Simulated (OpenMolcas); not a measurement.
# InN2H5 (SMILES [NH2][InH][NH2]): a chain of runs, part 3 of 3

OpenMolcas 26.06.

## 6. The energy along one coordinate at MC-PDFT[tPBE](2,2)/ANO-R1 (sfX2C, RICD fitting) (run 5)

The input, step5.input:

```
* H5InN2 MC-PDFT
>>> COPY $CurrDir/step2.RasOrb $Project.RasOrb
>>> ForEach K in (1, 2, 3, 4, 5, 6, 7, 8, 9)

&GATEWAY
 COORD=$CurrDir/point$K.xyz
 BASIS=ANO-R1
 GROUP=NoSym
 RICD

&SEWARD

&RASSCF
 FILEORB=$Project.RasOrb
 SPIN=1
 NACTEL=2 0 0
 INACTIVE=33
 RAS2=2
 ORBLISTING=Nothing

&MCPDFT
 KSDFT=T:PBE
>>> EndDo
```

Started as:

```
$ export MOLCAS_MEM=1860
$ pymolcas step5.input > step5.log
```

The log of the run:

```text
--- Start Module: gateway ---

                                              &GATEWAY

                       available to each process: 1.9 GB of memory, 1 thread

++    Symmetry information:
      ---------------------

                    Character Table for C1

                             E
                    a        1  x, y, xy, Rz, z, xz, Ry, yz, Rx, I
--

++    Basis set information:
      ----------------------

      Basis set label: N.ANO-R...3S2P1D.

      Electronic valence basis set:
      ------------------
      Associated Effective Charge   7.000000 au
      Associated Actual Charge      7.000000 au
      Nuclear Model: Finite nucleus - Gaussian distribution
        Gaussian exponent, Xi/bohr**(-2):  6.28656E+08

      Shell  nPrim  nBasis  Cartesian Spherical Contaminant
         s      13       3        X
         p       8       2        X
         d       4       1                 X

      Basis set label: IN.ANO-R...6S5P3D1F.

      Electronic valence basis set:
      ------------------
      Associated Effective Charge  49.000000 au
      Associated Actual Charge     49.000000 au
      Nuclear Model: Finite nucleus - Gaussian distribution
        Gaussian exponent, Xi/bohr**(-2):  1.95486E+08

      Shell  nPrim  nBasis  Cartesian Spherical Contaminant
         s      23       6        X
         p      18       5        X
         d      12       3                 X
         f       6       1                 X

      Basis set label: N.ANO-R...3S2P1D.

      Electronic valence basis set:
      ------------------
      Associated Effective Charge   7.000000 au
      Associated Actual Charge      7.000000 au
      Nuclear Model: Finite nucleus - Gaussian distribution
        Gaussian exponent, Xi/bohr**(-2):  6.28656E+08

      Shell  nPrim  nBasis  Cartesian Spherical Contaminant
         s      13       3        X
         p       8       2        X
         d       4       1                 X

      Basis set label: H.ANO-R...2S1P.

      Electronic valence basis set:
      ------------------
      Associated Effective Charge   1.000000 au
      Associated Actual Charge      1.000000 au
      Nuclear Model: Finite nucleus - Gaussian distribution
        Gaussian exponent, Xi/bohr**(-2):  2.12482E+09

      Shell  nPrim  nBasis  Cartesian Spherical Contaminant
         s       7       2        X
         p       4       1        X
--

++    Molecular structure info:
      -------------------------

                    ************************************************
                    **** Cartesian Coordinates / bohr, angstrom ****
                    ************************************************

     Center  Label                x              y              z                     x              y              z
        1      N1              -1.928896       1.474370      -2.201159             -1.020728       0.780203      -1.164803
        2      IN2              0.372223       0.920302       0.789333              0.196972       0.487003       0.417697
        3      N3               1.307071      -2.745766       1.269512              0.691672      -1.452997       0.671797
[... 4 lines of this table left out ...]
        8      H8               1.093154      -3.960671      -0.182931              0.578472      -2.095897      -0.096803

                    ***************************************
                    *    InterNuclear Distances / bohr    *
                    ***************************************

               1 N1            2 IN2           3 N3            4 H4            5 H5            6 H6
    1 N1       0.000000
    2 IN2      3.813815        0.000000
    3 N3       6.350322        3.813735        0.000000
    4 H4       1.715872        4.887954        6.494441        0.000000
    5 H5       1.904871        5.036356        8.046932        2.960719        0.000000
    6 H6       6.205567        3.218789        6.205031        7.644862        6.666559        0.000000
    7 H7       8.046957        5.036369        1.904754        8.330986        9.702147        6.665955
    8 H8       6.538020        5.028811        1.905609        6.254422        8.383512        7.810722

               7 H7            8 H8
    7 H7       0.000000
    8 H8       3.113825        0.000000

                    *******************************************
                    *    InterNuclear Distances / angstrom    *
                    *******************************************

               1 N1            2 IN2           3 N3            4 H4            5 H5            6 H6
    1 N1       0.000000
    2 IN2      2.018184        0.000000
    3 N3       3.360446        2.018141        0.000000
    4 H4       0.908001        2.586594        3.436710        0.000000
    5 H5       1.008014        2.665125        4.258253        1.566745        0.000000
    6 H6       3.283845        1.703310        3.283561        4.045487        3.527791        0.000000
    7 H7       4.258266        2.665132        1.007953        4.408568        5.134155        3.527471
    8 H8       3.459771        2.661132        1.008405        3.309697        4.436363        4.133256

               7 H7            8 H8
    7 H7       0.000000
    8 H8       1.647765        0.000000

[... 148 lines left out ...]
      Convergence after 12 iterations
[... 12 lines left out ...]
      conf/sym  11     Coeff  Weight
[... 14 lines left out ...]
      RASSCF energy for state  1                  -5990.20841515
[... 42 lines left out ...]
      Dipole Moment (debye):
[... 124 lines left out ...]
      Wave function energy weight                0.00
[... 264 lines left out ...]
      Nuclear repulsion energy =  264.29656066
[... 90 lines left out ...]
      printout of CI-coefficients larger than  0.05 for root  1
[... 9 lines left out ...]
      *                                                    Final results                                                     *
[... 19 lines left out ...]
::    RASSCF root number  1 Total energy:  -5990.22101958
[... 98 lines left out ...]
      Spin density orbitals for root   1 are written to the SPDORB.1 file
[... 117 lines left out ...]
      Total MCPDFT energy for state   1                                 -5993.00949768
[... 282 lines left out ...]
      Convergence after 11 iterations
[... 12 lines left out ...]
      conf/sym  11     Coeff  Weight
[... 14 lines left out ...]
      RASSCF energy for state  1                  -5990.21543019
[... 42 lines left out ...]
      Dipole Moment (debye):
[... 124 lines left out ...]
      Wave function energy weight                0.00
[... 264 lines left out ...]
      Nuclear repulsion energy =  262.82795826
[... 90 lines left out ...]
      printout of CI-coefficients larger than  0.05 for root  1
[... 9 lines left out ...]
      *                                                    Final results                                                     *
[... 19 lines left out ...]
::    RASSCF root number  1 Total energy:  -5990.19129903
[... 98 lines left out ...]
      Spin density orbitals for root   1 are written to the SPDORB.1 file
[... 117 lines left out ...]
      Total MCPDFT energy for state   1                                 -5992.97940506
[... 282 lines left out ...]
      Convergence after 14 iterations
[... 12 lines left out ...]
      conf/sym  11     Coeff  Weight
[... 14 lines left out ...]
      RASSCF energy for state  1                  -5990.15215170
[... 42 lines left out ...]
      Dipole Moment (debye):
[... 124 lines left out ...]
      Wave function energy weight                0.00
[... 263 lines left out ...]
      Nuclear repulsion energy =  260.89761086
[... 90 lines left out ...]
      printout of CI-coefficients larger than  0.05 for root  1
[... 9 lines left out ...]
      *                                                    Final results                                                     *
[... 19 lines left out ...]
::    RASSCF root number  1 Total energy:  -5990.10991892
[... 98 lines left out ...]
      Spin density orbitals for root   1 are written to the SPDORB.1 file
[... 117 lines left out ...]
      Total MCPDFT energy for state   1                                 -5992.88950799
[... 281 lines left out ...]
      Convergence after 18 iterations
[... 12 lines left out ...]
      conf/sym  11     Coeff  Weight
[... 14 lines left out ...]
      RASSCF energy for state  1                  -5990.07731162
[... 42 lines left out ...]
      Dipole Moment (debye):
[... 124 lines left out ...]
      Wave function energy weight                0.00
[... 263 lines left out ...]
      Nuclear repulsion energy =  258.81721768
[... 90 lines left out ...]
      printout of CI-coefficients larger than  0.05 for root  1
[... 9 lines left out ...]
      *                                                    Final results                                                     *
[... 19 lines left out ...]
::    RASSCF root number  1 Total energy:  -5990.06001603
[... 98 lines left out ...]
      Spin density orbitals for root   1 are written to the SPDORB.1 file
[... 117 lines left out ...]
      Total MCPDFT energy for state   1                                 -5992.82230627
[... 281 lines left out ...]
      Convergence after 16 iterations
[... 12 lines left out ...]
      conf/sym  11     Coeff  Weight
[... 14 lines left out ...]
      RASSCF energy for state  1                  -5990.05621360
[... 42 lines left out ...]
      Dipole Moment (debye):
[... 41 lines left out ...]
      NBO located      1.002 non-bonded electrons on atom IN2
      NBO located      0.996 non-bonded electrons on atom IN2
      NBO located      0.997 non-bonded electrons on atom IN2
      NBO located      0.998 non-bonded electrons on atom IN2
      NBO located      0.997 non-bonded electrons on atom IN2
      NBO located      0.999 non-bonded electrons on atom IN2
      NBO located      1.000 non-bonded electrons on atom IN2
      NBO located      1.000 non-bonded electrons on atom IN2
      NBO located      1.000 non-bonded electrons on atom IN2
      NBO located      1.000 non-bonded electrons on atom IN2
      NBO located      1.000 non-bonded electrons on atom IN2
      NBO located      1.000 non-bonded electrons on atom IN2
      NBO located      1.000 non-bonded electrons on atom IN2
      NBO located      1.000 non-bonded electrons on atom IN2
      NBO located      1.000 non-bonded electrons on atom IN2
      NBO located      1.000 non-bonded electrons on atom IN2
      NBO located      1.000 non-bonded electrons on atom IN2
      NBO located      1.000 non-bonded electrons on atom IN2
      NBO located      1.000 non-bonded electrons on atom IN2
      NBO located      0.997 non-bonded electrons on atom N3
      The remaining   11.922 electrons are to be considered as diffuse
--

--

      Average orbitals are written to the RASORB file
      Natural orbitals for root   1 are written to the RASORB.1 file
      Spin density orbitals for root   1 are written to the SPDORB.1 file

--- Stop Module: rasscf /rc=_RC_ALL_IS_WELL_ ---
--- Module rasscf spent 3 seconds ---

--- Start Module: mcpdft ---

                                              &MCPDFT

                       available to each process: 1.9 GB of memory, 1 thread

 ###############################################################################
 ###    WARNING: Deprecation warning: KSDF should be replaced                ###
 ###    with FUNC keyword                                                    ###
 ###############################################################################

++    Wave function specifications:
      -----------------------------

      Number of closed shell electrons          66
      Number of electrons in active shells       2
      Max number of holes in RAS1 space          0
      Max nr of electrons in RAS3 space          0
      Number of inactive orbitals               33
      Number of active orbitals                  2
      Number of secondary orbitals              61
      Spin quantum number                      0.0
      State symmetry                             1
      Number of CSFs                             3
      Number of RASSCF root(s) available         1
--

++    Orbital specifications:
      -----------------------

      Symmetry species                           1
                                                 a
      Frozen orbitals                            0
      Inactive orbitals                         33
      Active orbitals                            2
      RAS1 orbitals                              0
      RAS2 orbitals                              2
      RAS3 orbitals                              0
      Secondary orbitals                        61
      Deleted orbitals                           0
      Number of basis functions                 96
--

++    MCPDFT specifications:
      ----------------------

      Cholesky decomposition                     On
      Type of calculation                        MC-PDFT
      On-Top Functional                          T:PBE
      Exchange scaling factor                    1.00
      Correlation scaling factor                 1.00
      Wave function energy weight                0.00
--

      Numerical integration parameters
      --------------------------------
      Radial quadrature type:                         MHL
      Size of radial grid:                            75
      Lebedev angular grid:                           29
      Angular grid pruned with the crowding factor:  3.00E+00
                                 and fading factor:  6.00E+00
      Screening threshold for integral computation:   1.00E-11
      Radial quadrature accuracy:                     1.00E-25
      Maximum batch size:                             128
      AO values are stored on disk

++    DFT functional specifications:
      ------------------------------
      Using Libxc version: 6.2.2
      Please cite the following reference:
      S. Lehtola, C. Steigemann, M. J.T. Oliveira, and M. A.L. Marques.,  SoftwareX 7, 1–5 (2018) doi:10.1016/j.softx.2017.11.002

      * Perdew, Burke & Ernzerhof
        - J. P. Perdew, K. Burke, and M. Ernzerhof.,  Phys. Rev. Lett. 77, 3865 (1996) doi:10.1103/PhysRevLett.77.3865
        - J. P. Perdew, K. Burke, and M. Ernzerhof.,  Phys. Rev. Lett. 78, 1396 (1997) doi:10.1103/PhysRevLett.78.1396
      * Perdew, Burke & Ernzerhof
        - J. P. Perdew, K. Burke, and M. Ernzerhof.,  Phys. Rev. Lett. 77, 3865 (1996) doi:10.1103/PhysRevLett.77.3865
        - J. P. Perdew, K. Burke, and M. Ernzerhof.,  Phys. Rev. Lett. 78, 1396 (1997) doi:10.1103/PhysRevLett.78.1396
--
   File JOBOLD not found -- use JOBIPH.
      The MO-coefficients are taken from the file:
      JOBIPH
 Reference MC-SCF energies taken from JOBIPH

++    MC-PDFT RESULTS, STATE 0001
      ---------------------------

      MCSCF reference energy                                            -5990.05621360

      Integrated total density:                                                 68.000
      Integrated alpha density before functional transformation:                34.000
      Integrated  beta density before functional transformation:                34.000
      Integrated alpha density  after functional transformation:                34.973
      Integrated  beta density  after functional transformation:                33.027
      Integrated alpha tau     before functional transformation:                 0.000
      Integrated  beta tau     before functional transformation:                 0.000
      Integrated alpha tau      after functional transformation:                 0.000
      Integrated  beta tau      after functional transformation:                 0.000
      NOTE:
      Densities after transformation are intermediate quantities
      and should not be interpreted as real spin densities

      Exchange energy scaling factor                                          1.000000
      Correlation energy scaling factor                                       1.000000

      Integrated alpha exchange energy                                      -87.077932
      Integrated beta  exchange energy                                      -86.236516
      Integrated  correlation   energy                                       -3.192385

      Nuclear Repulsion energy                                            257.53537644
      CASSCF contribution energy                                        -5816.30878143
      On-top energy                                                      -176.50683339

      Total MCPDFT energy for state   1                                 -5992.81561482
--

::    MCPDFT root number  1 Total energy:  -5992.81561482

--- Stop Module: mcpdft /rc=_RC_ALL_IS_WELL_ ---
--- Module mcpdft spent 1 second ---

>>> END FOREACH

.##################.
.# Happy landing! #.
.##################.

    Timing: Wall=112.52 User=103.92 System=8.48
```

Run time: 1.9 min. Hardware: 1 thread of Intel Xeon 6975P-C (Granite Rapids), shared host; peak memory 0.28 GiB.

The scan, from its lowest point:

```tsv
H4–N1 (Å)	energy (kJ/mol)
0.908	33.7
1.008	0.0
1.109	14.4
1.261	79.0
1.462	188.3
1.714	315.0
2.017	423.9
2.420	491.5
3.025	509.0
```

## 7. What came out

The summary covers parts 1 to 3.

```
                                                   quantity           value
                             run 1, HF/ANO-R0: total energy  -5989.61645 Eh
                            run 1, HF/ANO-R0: dipole moment          2.54 D
                              run 1, HF/ANO-R0: HOMO energy       -10.78 eV
                              run 1, HF/ANO-R0: LUMO energy         1.73 eV
                            run 1, HF/ANO-R0: HOMO–LUMO gap        12.52 eV
                    run 2, CASSCF(2,2)/ANO-R1: total energy  -5990.22103 Eh
  run 2, CASSCF(2,2)/ANO-R1: dipole moment (CASSCF density)          0.02 D
       run 3, CASPT2(2,2)/ANO-R1: lowest energy of the scan  -5990.97738 Eh
    run 4, SC-NEVPT2(2,2)/ANO-R1: lowest energy of the scan  -5990.97562 Eh
run 5, MC-PDFT[tPBE](2,2)/ANO-R1: lowest energy of the scan  -5993.00950 Eh
```

**Reading.** Mulliken charges (run 2, CASSCF(2,2)/ANO-R1) run from -0.76 on N3 to +1.17 on In2; they depend strongly on the basis.
